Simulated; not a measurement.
# C5H15O5Ta: one molecule under many settings, part 2 of 2

Gaussian basis; the settings change from run to run.

**8. wB97X/def2-mTZVPP**

Contents of in.yaml:

```yaml
crystal:
  periodic: [false, false, false]
  atoms:
    - {symbol: C, position_ang: [0.060831, -2.954320, -0.596336]}
    - {symbol: O, position_ang: [-0.455558, -1.737031, -0.143920]}
    - {symbol: Ta, position_ang: [0.262002, 0.008648, 0.201919]}
    - {symbol: O, position_ang: [-1.550980, 0.524948, 0.579590]}
    - {symbol: C, position_ang: [-2.881300, 0.193349, 0.362040]}
    - {symbol: O, position_ang: [0.351078, 1.376938, -1.139684]}
    - {symbol: C, position_ang: [-0.472982, 2.422907, -1.561606]}
    - {symbol: O, position_ang: [0.827895, 0.416213, 1.964871]}
    - {symbol: C, position_ang: [0.258348, 0.881039, 3.154473]}
    - {symbol: O, position_ang: [1.978261, -0.559674, -0.409883]}
    - {symbol: C, position_ang: [2.914317, -0.542763, -1.432844]}
    - {symbol: H, position_ang: [-0.337768, -3.186731, -1.589658]}
    - {symbol: H, position_ang: [1.154328, -2.929350, -0.652430]}
    - {symbol: H, position_ang: [-0.235610, -3.756370, 0.087242]}
    - {symbol: H, position_ang: [-3.477230, 0.405682, 1.256177]}
    - {symbol: H, position_ang: [-2.971673, -0.873362, 0.123888]}
    - {symbol: H, position_ang: [-3.300429, 0.771919, -0.469998]}
    - {symbol: H, position_ang: [-0.771369, 2.267468, -2.603829]}
    - {symbol: H, position_ang: [0.070990, 3.371148, -1.499926]}
    - {symbol: H, position_ang: [-1.374145, 2.496261, -0.943249]}
    - {symbol: H, position_ang: [0.358013, 0.120541, 3.934913]}
    - {symbol: H, position_ang: [0.778998, 1.785216, 3.484009]}
    - {symbol: H, position_ang: [-0.803326, 1.112006, 3.015981]}
    - {symbol: H, position_ang: [2.864452, -1.462617, -2.027486]}
    - {symbol: H, position_ang: [3.924222, -0.459496, -1.017771]}
    - {symbol: H, position_ang: [2.734532, 0.311430, -2.096784]}
basis:
  gaussian: {orbitals: def2-mTZVPP}
hamiltonian: {xc: {name: wB97X}}
```

Started as:

```bash
> dft run in.yaml --threads 11 --pin off --events-out ev --progress --plain --max-ram 120832MiB --backend cuda --devices 0, --max-vram 75GiB
```

Standard output (excerpt; [...] marks lines left out):

```text
Functional definition: wB97X
  name "wB97X"
  cite "Chai & Head-Gordon, J. Chem. Phys. 128, 084106 (2008) doi:10.1063/1.2834918"
  cite "Becke, J. Chem. Phys. 107, 8554 (1997) doi:10.1063/1.475007"
[...]
  # The coefficients of nought are those of the uniform gas.
[...]
      + exact_x_lr(omega)
[...]
      + integral(e_c_pw_opposite_spin*poly(b97_u_opposite, 1, cos1, cos2, cos3, cos4))
2904 factors; their error is unknown
746 factors; integrals over basis functions are off by at most 6.8e-6 eV
[...]
mean field -17223.98382433 eV, -632.9697307087 hartree, gradient 5.0e-5 eV, S^2 0.000000; 0 other end points of the search recorded, 0 dependent functions left out
reference -17223.98377661 eV, -632.9697289547 hartree; 49, 49 occupied and 277, 277 virtual orbitals, 2904 factors
Total energy: -17223.98377661 eV, -632.9697289547 hartree
```

It took 2 s on 1 × H100 with 11 threads of AMD EPYC 7R13, shared host; peak host memory 1.1 GiB.

**9. B97/def2-SVPD**

Changes to in.yaml since step 8:

```diff
@@ -30,3 +30,4 @@
 basis:
-  gaussian: {orbitals: def2-mTZVPP}
-hamiltonian: {xc: {name: wB97X}}
+  gaussian: {orbitals: def2-SVPD}
+hamiltonian: {xc: {name: B97}}
+output: {forces: true}
```

The command is unchanged.

Standard output:

```text
Functional definition: B97
  name "B97"
  cite "Becke, J. Chem. Phys. 107, 8554 (1997) doi:10.1063/1.475007"
  parameter cx = 0.1943
  parameter cx0 = 0.8094
  parameter cx1 = 0.5073
  parameter cx2 = 0.7481
  parameter css0 = 0.1737
  parameter css1 = 2.3487
  parameter css2 = -2.4868
  parameter cos0 = 0.9454
  parameter cos1 = 0.7471
  parameter cos2 = -4.5961
  exchange = spin_sum(e_x_unif_s*poly(b97_u_x, cx0, cx1, cx2)) + cx*exact_x
  correlation = spin_sum(e_c_pw_same_spin*poly(b97_u_same, css0, css1, css2))
      + integral(e_c_pw_opposite_spin*poly(b97_u_opposite, cos0, cos1, cos2))
3077 factors; their error is unknown
mean field evaluation 1: about -17180.9352 eV, gradient 1.1e2 eV
mean field evaluation 2: about -17088.6594 eV, gradient 2.5e2 eV
mean field evaluation 4: about -17205.9169 eV, gradient 1.2e1 eV
mean field evaluation 8: about -17206.2714 eV, gradient 4.5e-1 eV
mean field evaluation 16: about -17206.2491 eV, gradient 1.5e-3 eV
mean field -17206.24908791 eV, -632.3179911664 hartree, gradient 2.7e-5 eV, S^2 0.000000; 0 other end points of the search recorded, 0 dependent functions left out
the calculation of the forces begins
reference -17206.24913214 eV, -632.3179927915 hartree; 49, 49 occupied and 321, 321 virtual orbitals, 3077 factors
Total energy: -17206.24913214 eV, -632.3179927915 hartree
Atom 0 at     0.060831    -2.954320    -0.596336 Å, force    -0.057152    -0.010742    -0.001735 eV/Å
Atom 1 at    -0.455558    -1.737031    -0.143920 Å, force    -0.220720    -0.244770    -0.026703 eV/Å
Atom 2 at     0.262002     0.008648     0.201919 Å, force     0.081998     0.018901     0.116582 eV/Å
Atom 3 at    -1.550980     0.524948     0.579590 Å, force    -0.341394     0.164202     0.113771 eV/Å
Atom 4 at    -2.881300     0.193349     0.362040 Å, force     0.010755     0.046334     0.024260 eV/Å
Atom 5 at     0.351078     1.376938    -1.139684 Å, force     0.111516     0.179576    -0.258489 eV/Å
Atom 6 at    -0.472982     2.422907    -1.561606 Å, force     0.050324     0.007051    -0.043644 eV/Å
Atom 7 at     0.827895     0.416213     1.964871 Å, force     0.214620     0.041848     0.291328 eV/Å
Atom 8 at     0.258348     0.881039     3.154473 Å, force     0.064424    -0.010423     0.010921 eV/Å
Atom 9 at     1.978261    -0.559674    -0.409883 Å, force     0.380125    -0.156627    -0.063572 eV/Å
Atom 10 at     2.914317    -0.542763    -1.432844 Å, force     0.002742    -0.030694     0.044419 eV/Å
Atom 11 at    -0.337768    -3.186731    -1.589658 Å, force    -0.104906    -0.074436    -0.273078 eV/Å
Atom 12 at     1.154328    -2.929350    -0.652430 Å, force     0.281022    -0.005330    -0.008637 eV/Å
Atom 13 at    -0.235610    -3.756370     0.087242 Å, force    -0.074644    -0.232352     0.186562 eV/Å
Atom 14 at    -3.477230     0.405682     1.256177 Å, force    -0.175620     0.054063     0.241428 eV/Å
Atom 15 at    -2.971673    -0.873362     0.123888 Å, force    -0.039545    -0.283296    -0.060218 eV/Å
Atom 16 at    -3.300429     0.771919    -0.469998 Å, force    -0.125717     0.150645    -0.226890 eV/Å
Atom 17 at    -0.771369     2.267468    -2.603829 Å, force    -0.089248    -0.033186    -0.287095 eV/Å
Atom 18 at     0.070990     3.371148    -1.499926 Å, force     0.139854     0.269246     0.015852 eV/Å
Atom 19 at    -1.374145     2.496261    -0.943249 Å, force    -0.230372     0.032524     0.156229 eV/Å
Atom 20 at     0.358013     0.120541     3.934913 Å, force     0.020307    -0.208472     0.228106 eV/Å
Atom 21 at     0.778998     1.785216     3.484009 Å, force     0.136159     0.258043     0.101731 eV/Å
Atom 22 at    -0.803326     1.112006     3.015981 Å, force    -0.280604     0.064296    -0.027839 eV/Å
Atom 23 at     2.864452    -1.462617    -2.027486 Å, force    -0.003806    -0.248199    -0.173749 eV/Å
Atom 24 at     3.924222    -0.459496    -1.017771 Å, force     0.286726     0.023538     0.103443 eV/Å
Atom 25 at     2.734532     0.311430    -2.096784 Å, force    -0.036841     0.228259    -0.182983 eV/Å
Dipole moment:    -0.169243     0.008433    -0.086163 e Å
```

Run time: 2.5 s. Hardware: 1 × H100 with 11 threads of AMD EPYC 7R13, shared host; peak host memory 1.2 GiB.

Largest force 0.416 eV/Å, dipole 0.91 D.

**10. All runs side by side**

```
             level  charge  multiplicity               geometry  functions  energy (eV)   time
LC-wPBE/def2-TZVPP       0             1  relaxed, point charge        576   -17220.559  2.6 s
     PBE0/def2-SVP       0             1                 shaken        247   -17192.089  3.1 s
   wPBEh/def2-TZVP       0             1                relaxed        440   -17212.415  2.4 s
wB97X/ANO-RCC-VTZP       0             1                relaxed        614  -440395.183   12 s
PBE0-DH/def2-TZVPP       0             3                relaxed        576   -17204.385   36 s
HSE06/x2c-TZVPPall       0             1                 scaled        617  -440347.831  4.3 s
 wB97X/def2-mTZVPP       0             1                relaxed        326   -17223.984    2 s
     B97/def2-SVPD       0             1                relaxed        370   -17206.249  2.5 s
```

**11. Outcome**

What follows sums up all 2 parts.

| quantity | value |
| --- | --- |
| runs | 8 |
| quickest | wB97X/def2-mTZVPP, 2 s |
| slowest | PBE0-DH/def2-TZVPP, 36 s |
| spread of total energies, same state and geometry | 423188.9 eV |
| dipole, same state and geometry | 0.91 to 0.92 D |

What this shows: Run time spans a factor of 18, from wB97X/def2-mTZVPP to PBE0-DH/def2-TZVPP. The jobs differ in tasks and options as well as level. The totals spread over 423189 eV; they can't be compared across methods or bases. Some of these runs are scalar-relativistic and others not, which shifts the totals of all-electron atoms past neon by eV; core potentials, where a basis has them, take the core out of the total altogether. At the PBE0-D4/def2-TZVP geometry and in the same state, runs without warnings or point charges leave forces up to 0.42 eV/Å (B97/def2-SVPD), against 5.1 eV/Å where the atoms were moved.
